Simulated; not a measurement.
# TiO2: symmetry broken, then relaxed, part 3 of 3

Aim: for TiO2, disturb the structure and relax it again.

DFT r2SCAN+U, scalar-relativistic, plane waves, PAW. The steps go on from the part before.

**6. The disturbance**

Atom 6 moved 1.20 Å. Displacements in the unstrained cell, with the mean shift removed:

```
atom  ux (Å)  uy (Å)  uz (Å)
 Ti1  -0.055  -0.068  -0.049
 Ti2  -0.055  -0.068  -0.049
 Ti3  -0.055  -0.068  -0.049
 Ti4  -0.055  -0.068  -0.049
  O5  -0.055  -0.068  -0.049
  O6   0.602   0.750   0.534
  O7  -0.055  -0.068  -0.049
  O8  -0.055  -0.068  -0.049
  O9  -0.055  -0.068  -0.049
 O10  -0.055  -0.068  -0.049
 O11  -0.055  -0.068  -0.049
 O12  -0.055  -0.068  -0.049
```

**7. Single point of the disturbed structure**

The input, input.yaml:

```yaml
crystal:
  lattice:
    - [-2.993279752, 3.2506748435, 3.2506748435]
    - [2.993279752, -3.2506748435, 3.2506748435]
    - [2.993279752, 3.2506748435, -3.2506748435]
  atoms:
    - { symbol: Ti, position: [0.4820486654, 0.7333934374, 0.7303683196] }
    - { symbol: Ti, position: [0.4820486654, 0.2333934374, 0.2303683196] }
    - { symbol: Ti, position: [-0.0179513346, -0.0166065626, 0.4803683196] }
    - { symbol: Ti, position: [-0.0179513346, 0.4833934374, -0.0196316804] }
    - { symbol: O, position: [0.2872048687, 0.2885496407, 0.4803683196] }
    - { symbol: O, position: [0.3923084777, 0.4326721888, 1.1607922805] }
    - { symbol: O, position: [0.2872048687, 0.7885496407, 0.9803683196] }
    - { symbol: O, position: [0.7872048687, 0.2333934374, 0.535524523] }
    - { symbol: O, position: [0.176892462, 0.7333934374, 0.4252121163] }
    - { symbol: O, position: [0.7872048687, 0.7333934374, 0.035524523] }
    - { symbol: O, position: [0.676892462, 0.178237234, -0.0196316804] }
    - { symbol: O, position: [0.676892462, 0.678237234, 0.4803683196] }
basis:
  ecutwfc: 500
kpoints:
  mp_grid: { grid: [6, 6, 6] }
hamiltonian:
  xc: r2scan
  hubbard: { sites: [{ species: Ti, l: d, u_eff: 4.0 }] }
scf:
  occupations: { method: gaussian, width: 0.05 }
output:
  forces: true
  stress: true
  eigenvalues: true
```

Run with:

```bash
$ dft run input.yaml --threads 2 --pin off --max-ram 5120MiB --backend cpu --events-out ev --progress --plain --runs-dir out
```

Standard output, cut to the lines that bear on the results:

```text
Warning: RAYON_NUM_THREADS=2 ignored (pool sized by the plan → 2); use --threads N
Ti: projections on atomic orbitals take those of the free atom [Ne] 3s2 3p6 3d2 4s2, of charge +0.00 (hamiltonian.pseudopotentials.projection_atoms); the dataset's partial waves leave at most 4.1e-7 of an orbital's norm unspanned inside its sphere
[...]
  atom   5  O      1.48237003     0.79915831    -1.84332997
  atom   6  O      1.35258018   -22.63161183     2.42252466
  atom   7  O     -0.88197532    -0.59800177    -0.76907341
  atom   8  O      0.30446045     3.27803022     0.10129843
[...]
--- Stress (GPa, compression-positive) ---
       21.212393      -2.428386       9.080877
       -2.428386      29.656295      -6.411090
        9.080877      -6.411092       8.436954
  P = ⅓ Tr σ = 19.7685 GPa (197.685 kbar)
--- Band table (eV; the first three rows and the last of 112) ---
[...]
Occupation matrices written to <dir>
```

Wall time 78 s (2 threads of Intel Xeon Platinum 8488C (Sapphire Rapids), shared host); peak memory 1.9 GiB.

**8. Relaxation of the disturbed structure**

input.yaml, as its differences from that of step 7:

```diff
@@ -31 +31,5 @@
   eigenvalues: true
+relax:
+  adjacent_minimum: "off"
+  f_tol: 0.01
+  max_steps: 80
```

Run with:

```bash
$ dft run input.yaml --threads 2 --pin off --max-ram 5120MiB --backend cpu --events-out ev --progress --plain --runs-dir out
```

Standard output, cut to the lines that bear on the results:

```text
Warning: output.stress: scf.convergence.dr2_threshold = 1e-7 eV (the SCF's general default) is looser than the 1.2e-9 eV advised for a printed stress (1e-10 eV for each atom of the cell: 12). What an SCF threshold leaves in a stress goes as its square root, and in the free energy as the [...]
Warning: RAYON_NUM_THREADS=2 ignored (pool sized by the plan → 2); use --threads N
[...]
    - { symbol: O, position: [0.3051518697301805, 0.30516103221752716, 0.499979024638184] }
    - { symbol: O, position: [0.1948711401508997, 0.2500275144492634, 0.9448302358838644] }
    - { symbol: O, position: [0.30514428161715823, 0.8051669335782925, 0.999979645746559] }
    - { symbol: O, position: [0.8051465433569078, 0.24998033650882334, 0.5551676156648797] }
    - { symbol: O, position: [0.19485912039003306, 0.7500251763047552, 0.4448403942670334] }
    - { symbol: O, position: [0.8051486373445246, 0.7499842905057935, 0.05516412031217884] }
    - { symbol: O, position: [0.694863439058611, 0.1948336471942405, 2.1348236019957945e-5] }
    - { symbol: O, position: [0.6948593981210545, 0.6948373714790903, 0.5000180518336239] }
```

Run time: 9.5 min. Hardware: 2 threads of Intel Xeon Platinum 8488C (Sapphire Rapids), shared host; peak memory 2.1 GiB.

Step by step:

| step | E - E(step 1) (eV/cell) | largest force component (eV/Å) |
| --- | --- | --- |
| 1 | 0.0000 | 22.6316 |
| 2 | -4.2461 | 11.5963 |
| 3 | -6.5194 | 5.6962 |
| 4 | -7.6406 | 2.6892 |
| 5 | -8.2821 | 1.1417 |
| 6 | -8.6785 | 0.6486 |
| 7 | -8.8063 | 0.0355 |
| 8 | -8.8063 | 0.0349 |
| 9 | -8.8065 | 0.0006 |

Step 1 is the start.

**9. Outcome**

What follows sums up all 3 parts. Changes of volume or cell count from the first structure of part 1.

```
                                                                         quantity                                            value
                  cost of the disturbance (symmetry broken, then relaxed, step 3)                                   126.7 meV/atom
end of the relaxation, from the reference (symmetry broken, then relaxed, step 3)                                    +0.0 meV/atom
                        final space group (symmetry broken, then relaxed, step 3)  P4_2/mnm (tolerance 0.05 Å; reference P4_2/mnm)
                            volume change (symmetry broken, then relaxed, step 3)                                          +0.00 %
                  cost of the disturbance (symmetry broken, then relaxed, step 6)                                   733.9 meV/atom
end of the relaxation, from the reference (symmetry broken, then relaxed, step 6)                                    -0.0 meV/atom
                        final space group (symmetry broken, then relaxed, step 6)  P4_2/mnm (tolerance 0.05 Å; reference P4_2/mnm)
```

Symmetry broken, then relaxed, step 3: the relaxation returns to the undisturbed structure, within 1.5 meV/atom: a sign of a true local minimum against this disturbance. Symmetry broken, then relaxed, step 6: it comes back to the reference (within 1.5 meV/atom), so the structure resists this disturbance. Where forces pass 15 eV/Å atoms stand far too close, the PAW spheres overlap strongly and those numbers are rough.
